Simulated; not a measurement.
**GeNH₂ (doublet): inputs that go wrong at twist about Ge1–N2 = 30.0°**

4 inputs are run for GeNH₂ (doublet) as typed; the log has to tell whether the result can be used and what must change.

The runs use an electronic-structure code, Gaussian basis; the settings change from run to run.

### 1 The system

The geometry derives from a PBE0/def2-TZVP stationary point (not a proven minimum). One half is turned about the bond named; the halves are rigid. No spin-orbit coupling is included. 

4 atoms, charge 0, spin multiplicity 2.

Atoms are counted from 1 here; the program's logs count them from 0.

Bond lengths: Ge1–N2 1.713 Å, Ge1–H3 1.581 Å, N2–H4 1.013 Å. Angles: N2–Ge1–H3 106.3°, Ge1–N2–H4 127.4°.

### 2 Attempt 1

File in.yaml:

```yaml
crystal:
  periodic: [false, false, false]
  atoms:
    - {symbol: Ge, position_ang: [0.004579, -0.051795, 0.287513]}
    - {symbol: N, position_ang: [0.004579, 0.197953, -1.406968]}
    - {symbol: H, position_ang: [0.004579, 1.384385, 0.948428]}
    - {symbol: H, position_ang: [-0.398170, -0.402497, -2.117109]}
basis:
  gaussian: {orbitals: STO-3G}
magnetization: {spin_polarized: false, initial_magnetization: 1}
correlation: {method: sc_nevpt2, electrons: all, active_space: {window: {electrons: 13, orbitals: 7}, states: [{multiplicity: 2, weights: [1, 1, 0.5, 1]}]}}
output: {forces: true}
```

On the command line:

```console
$ dft run in.yaml --threads 1 --pin off --events-out ev --progress --plain --max-ram 2393MiB
```

What it wrote:

```text
Functional definition: HF
  name "HF"
  cite "Fock, Z. Phys. 61, 126 (1930) doi:10.1007/BF01340294"
  parent pbe
  exchange = exact_x
  correlation = 0
340 factors; integrals over basis functions are off by at most 4.2e-8 eV
mean field evaluation 1: about -57318.9660 eV, gradient 2.3e1 eV
mean field evaluation 2: about -57318.9969 eV, gradient 2.3e1 eV
mean field evaluation 4: about -57321.7921 eV, gradient 3.2e0 eV
mean field evaluation 8: about -57322.2446 eV, gradient 1.8e0 eV
mean field evaluation 16: about -57322.4583 eV, gradient 8.4e-6 eV
mean field evaluation 32: about -57322.4571 eV, gradient 1.4e-1 eV
mean field -57322.45833222 eV, -2106.5614891513 hartree, gradient 2.1e-6 eV, S^2 0.750000; 5 other end points of the search recorded, 0 dependent functions left out
reference -57322.45833222 eV, -2106.5614891513 hartree; 21, 20 occupied and 4, 5 virtual orbitals, 340 factors
state -57322.17274385 eV, -2106.5509939725 hartree
state -57320.93496340 eV, -2106.5055063796 hartree
state -57316.90261858 eV, -2106.3573204408 hartree
state -57314.79312702 eV, -2106.2797980559 hartree
state -57322.17274385 eV, -2106.5509939725 hartree; corrected -57324.87273057 eV, -2106.6502166541 hartree
state -57320.93496340 eV, -2106.5055063796 hartree; corrected -57322.73454815 eV, -2106.5716398997 hartree
state -57316.90261858 eV, -2106.3573204408 hartree; corrected -57322.12213188 eV, -2106.5491340166 hartree
state -57314.79312702 eV, -2106.2797980559 hartree; corrected -57318.02842579 eV, -2106.3986930927 hartree
WARN: 3 active orbitals are nearly empty or full. The corrections depend on them more than the energy does, and are more stable in an active space without them
the calculation of the forces begins
Error: an active orbital is full or empty, and SC-NEVPT2 has no forces then: leave it out of the active space
```

Wall time 0.63 s (1 thread of Intel Xeon Platinum 8488C, shared host).

What is wrong: The run stopped with an error. It says: «an active orbital is full or empty, and SC-NEVPT2 has no forces then: leave it out of the active space». Cure: drop the forces, or choose an active space whose orbitals are all partly filled.

### 3 Attempt 2

File in.yaml:

```yaml
crystal:
  periodic: [false, false, false]
  atoms:
    - {symbol: Ge, position_ang: [0.004579, -0.051795, 0.287513]}
    - {symbol: N, position_ang: [0.004579, 0.197953, -1.406968]}
    - {symbol: H, position_ang: [0.004579, 1.384385, 0.948428]}
    - {symbol: H, position_ang: [-0.398170, -0.402497, -2.117109]}
basis:
  gaussian: {orbitals: "6-31G*"}
magnetization: {spin_polarized: false, initial_magnetization: 1}
correlation: {method: sc_nevpt2, electrons: outside_noble_gas, active_space: {window: {electrons: 1, orbitals: 6}}}
scf: {lower_state_search: light}
output: {forces: true}
```

Launched as before.

What it wrote:

```text
Functional definition: HF
  name "HF"
  cite "Fock, Z. Phys. 61, 126 (1930) doi:10.1007/BF01340294"
  parent pbe
  exchange = exact_x
  correlation = 0
510 factors; integrals over basis functions are off by at most 7.5e-4 eV
mean field evaluation 1: about -57972.2321 eV, gradient 3.8e1 eV
mean field evaluation 2: about -57972.2333 eV, gradient 3.8e1 eV
mean field evaluation 4: about -57976.1346 eV, gradient 4.0e0 eV
mean field evaluation 8: about -57976.3096 eV, gradient 1.7e0 eV
mean field evaluation 16: about -57976.5920 eV, gradient 2.5e-2 eV
mean field evaluation 32: about -57976.5915 eV, gradient 1.0e-1 eV
mean field -57976.59197426 eV, -2130.6004571086 hartree, gradient 2.3e-6 eV, S^2 0.750000; 6 other end points of the search recorded, 0 dependent functions left out
reference -57976.59197426 eV, -2130.6004571086 hartree; 21, 20 occupied and 33, 34 virtual orbitals, 510 factors
state -57976.59197426 eV, -2130.6004571086 hartree
state -57976.59197426 eV, -2130.6004571086 hartree; corrected -57982.50131519 eV, -2130.8176213822 hartree
WARN: 5 active orbitals are nearly empty or full. The corrections depend on them more than the energy does, and are more stable in an active space without them
the calculation of the forces begins
Error: an active orbital is full or empty, and SC-NEVPT2 has no forces then: leave it out of the active space
```

Wall time 4.5 s (1 thread of Intel Xeon Platinum 8488C, shared host).

Diagnosis: The run stopped with an error. It says: «an active orbital is full or empty, and SC-NEVPT2 has no forces then: leave it out of the active space». Cure: drop the forces, or choose an active space whose orbitals are all partly filled.

### 4 Attempt 3

File in.yaml:

```yaml
crystal:
  periodic: [false, false, false]
  atoms:
    - {symbol: Ge, position_ang: [0.304579, 0.497953, -1.106968]}
    - {symbol: N, position_ang: [0.004579, 0.197953, -1.406968]}
    - {symbol: H, position_ang: [0.004579, 1.384385, 0.948428]}
    - {symbol: H, position_ang: [-0.398170, -0.402497, -2.117109]}
basis:
  gaussian: {orbitals: STO-3G}
magnetization: {spin_polarized: true, initial_magnetization: 1}
hamiltonian: {xc: {name: B3LYP}}
correlation: {method: ccsd, electrons: valence}
scf: {lower_state_search: off}
output: {forces: true}
```

The command is unchanged.

What it wrote:

```text
Functional definition: B3LYP
  name "B3LYP"
  cite "Stephens, Devlin, Chabalowski & Frisch, J. Phys. Chem. 98, 11623 (1994) doi:10.1021/j100096a001"
  cite "Becke, Phys. Rev. A 38, 3098 (1988) doi:10.1103/PhysRevA.38.3098"
  cite "Lee, Yang & Parr, Phys. Rev. B 37, 785 (1988) doi:10.1103/PhysRevB.37.785"
  cite "Vosko, Wilk & Nusair, Can. J. Phys. 58, 1200 (1980) doi:10.1139/p80-159"
  parameter a0 = 0.2
  parameter ax = 0.72
  parameter ac = 0.81
  exchange = (1 - a0 - ax)*slater_x + ax*b88_x + a0*exact_x
  correlation = (1 - ac)*vwn_rpa_c + ac*lyp_c
these checks for a lower state are left out or cut short: starts, cluster_reference, orbital_swaps, neighbouring_geometries, increment
285 factors; integrals over basis functions are off by at most 2.5e-5 eV
mean field evaluation 1: about -56912.2220 eV, gradient 6.9e1 eV
mean field evaluation 2: about -56912.2508 eV, gradient 6.9e1 eV
mean field evaluation 4: about -56922.5224 eV, gradient 2.6e1 eV
mean field evaluation 8: about -56928.8664 eV, gradient 3.6e-1 eV
mean field evaluation 16: about -56928.8609 eV, gradient 7.7e-6 eV
mean field -56928.86091095 eV, -2092.0970507095 hartree, gradient 7.4e-6 eV, S^2 0.775357; 0 other end points of the search recorded, 0 dependent functions left out
10 core orbitals not correlated: weight in the atoms' cores, before any rotation towards them, 0.953 or more for the frozen orbitals, at most 0.046 for the correlated occupied ones
reference -56882.24841831 eV, -2090.3840732001 hartree; 11, 10 occupied and 4, 5 virtual orbitals, 285 factors
second order -2.28272498 eV of doubles, -0.30809143 eV of singles
cycle   1  -2.62176611 eV  change   -3.4e-1 eV  update   5.0e-2
cycle   2  -2.79067283 eV  change   -1.7e-1 eV  update   2.7e-2
cycle   3  -2.83761951 eV  change   -4.7e-2 eV  update   1.6e-2
cycle   4  -2.85435907 eV  change   -1.7e-2 eV  update   8.6e-3
cycle   5  -2.85973500 eV  change   -5.4e-3 eV  update   4.7e-3
cycle   6  -2.86237868 eV  change   -2.6e-3 eV  update   2.3e-3
cycle   7  -2.86318591 eV  change   -8.1e-4 eV  update   1.3e-3
cycle   8  -2.86334801 eV  change   -1.6e-4 eV  update   6.6e-4
cycle   9  -2.86353659 eV  change   -1.9e-4 eV  update   2.3e-4
cycle  10  -2.86352046 eV  change    1.6e-5 eV  update   1.2e-4
cycle  11  -2.86354840 eV  change   -2.8e-5 eV  update   7.2e-5
cycle  12  -2.86356638 eV  change   -1.8e-5 eV  update   3.7e-5
cycle  13  -2.86356651 eV  change   -1.3e-7 eV  update   2.4e-5
cycle  14  -2.86355740 eV  change    9.1e-6 eV  update   1.4e-5
cycle  15  -2.86355718 eV  change    2.2e-7 eV  update   5.3e-6
cycle  16  -2.86355253 eV  change    4.6e-6 eV  update   2.5e-6
cycle  17  -2.86355051 eV  change    2.0e-6 eV  update   1.2e-6
cycle  18  -2.86354975 eV  change    7.6e-7 eV  update   5.7e-7
cycle  19  -2.86354957 eV  change    1.8e-7 eV  update   2.2e-7
WARN: these amplitudes may be one of several solutions (largest doubles amplitude 0.11, level shift 3.96 eV)
the calculation of the forces begins
Total energy: -56885.11196788 eV, -2090.4893067059 hartree
Atom 0 at     0.304579     0.497953    -1.106968 Å, force  1677.794717  1682.401668  1685.780363 eV/Å
Atom 1 at     0.004579     0.197953    -1.406968 Å, force -1670.353538 -1671.124151 -1671.533015 eV/Å
Atom 2 at     0.004579     1.384385     0.948428 Å, force     0.642604    -0.764197    -2.183959 eV/Å
Atom 3 at    -0.398170    -0.402497    -2.117109 Å, force    -8.083783   -10.513320   -12.063389 eV/Å
Dipole moment:     0.121811    -0.222240    -0.560959 e Å
Checks for a lower state left out: starts, cluster_reference, orbital_swaps, neighbouring_geometries, increment
```

Run time: 1.7 s. Hardware: 1 thread of Intel Xeon Platinum 8488C, shared host.

What is wrong: The run converged, which proves nothing about the input. One atom lies on top of another. The shortest distance is 0.52 Å, against 1.01 Å in the geometry of step 1. Its energy belongs to another geometry. To mend it, restore its position.

### 5 Attempt 4

File in.yaml:

```yaml
crystal:
  periodic: [false, false, false]
  atoms:
    - {symbol: Ge, position_ang: [0.004579, -0.051795, 0.287513]}
    - {symbol: N, position_ang: [0.004579, 0.197953, -1.406968]}
    - {symbol: H, position_ang: [0.004579, 1.384385, 0.948428]}
    - {symbol: H, position_ang: [-0.398170, -0.402497, -2.117109]}
basis:
  gaussian: {orbitals: 6-31G}
magnetization: {spin_polarized: false, initial_magnetization: 1}
correlation: {method: sc_nevpt2, electrons: valence, active_space: {window: {electrons: 1, orbitals: 10}, states: [{multiplicity: 2, weights: [0.5, 1, 1, 0.5]}], root: 3}}
output: {forces: true}
```

Launched as before.

What it wrote:

```text
Functional definition: HF
  name "HF"
  cite "Fock, Z. Phys. 61, 126 (1930) doi:10.1007/BF01340294"
  parent pbe
  exchange = exact_x
  correlation = 0
775 factors; integrals over basis functions are off by at most 4.6e-8 eV
mean field evaluation 1: about -57970.0775 eV, gradient 3.8e1 eV
mean field evaluation 2: about -57970.1218 eV, gradient 3.8e1 eV
mean field evaluation 4: about -57974.1867 eV, gradient 3.5e0 eV
mean field evaluation 8: about -57974.4206 eV, gradient 2.3e0 eV
mean field evaluation 16: about -57974.7242 eV, gradient 4.3e-2 eV
mean field evaluation 32: about -57974.6324 eV, gradient 1.2e0 eV
mean field -57974.72427414 eV, -2130.5318203950 hartree, gradient 1.5e-6 eV, S^2 0.750000; 6 other end points of the search recorded, 0 dependent functions left out
reference -57974.72427414 eV, -2130.5318203950 hartree; 21, 20 occupied and 21, 22 virtual orbitals, 775 factors
state -57974.03635595 eV, -2130.5065398678 hartree
state -57971.60014418 eV, -2130.4170107366 hartree
state -57967.84433142 eV, -2130.2789871634 hartree
state -57966.31628981 eV, -2130.2228326700 hartree
state -57974.03635595 eV, -2130.5065398678 hartree; corrected -57982.97202395 eV, -2130.8349196100 hartree
state -57971.60014418 eV, -2130.4170107366 hartree; corrected -57980.21887793 eV, -2130.7337433600 hartree
state -57967.84433142 eV, -2130.2789871634 hartree; corrected -57976.97661287 eV, -2130.6145923168 hartree
state -57966.31628981 eV, -2130.2228326700 hartree; corrected -57975.53115714 eV, -2130.5614727985 hartree
WARN: 6 active orbitals are nearly empty or full. The corrections depend on them more than the energy does, and are more stable in an active space without them
the calculation of the forces begins
Error: an active orbital is full or empty, and SC-NEVPT2 has no forces then: leave it out of the active space
```

Run time: 6 s. Hardware: 1 thread of Intel Xeon Platinum 8488C, shared host.

Diagnosis: The run stopped with an error. It says: «an active orbital is full or empty, and SC-NEVPT2 has no forces then: leave it out of the active space». Cure: drop the forces, or choose an active space whose orbitals are all partly filled.

### 6 How the runs ended

```tsv
attempt	level	ended	cause	time
1	NEVPT2(13,7)/STO-3G	stopped by an error	an active orbital is full or empty, and SC-NEVPT2 has no forces then: leave it out of the active space	0.63 s
2	NEVPT2(1,6)/6-31G*	stopped by an error	an active orbital is full or empty, and SC-NEVPT2 has no forces then: leave it out of the active space	4.5 s
3	CCSD/STO-3G	converged	one atom lies on top of another	1.7 s
4	NEVPT2(1,10)/6-31G	stopped by an error	an active orbital is full or empty, and SC-NEVPT2 has no forces then: leave it out of the active space	6 s
```

3 stopped by an error, 1 converged. The input that converges on a wrong geometry or spin is the dangerous one: no error points at it, so geometry and ⟨S²⟩ have to be checked.
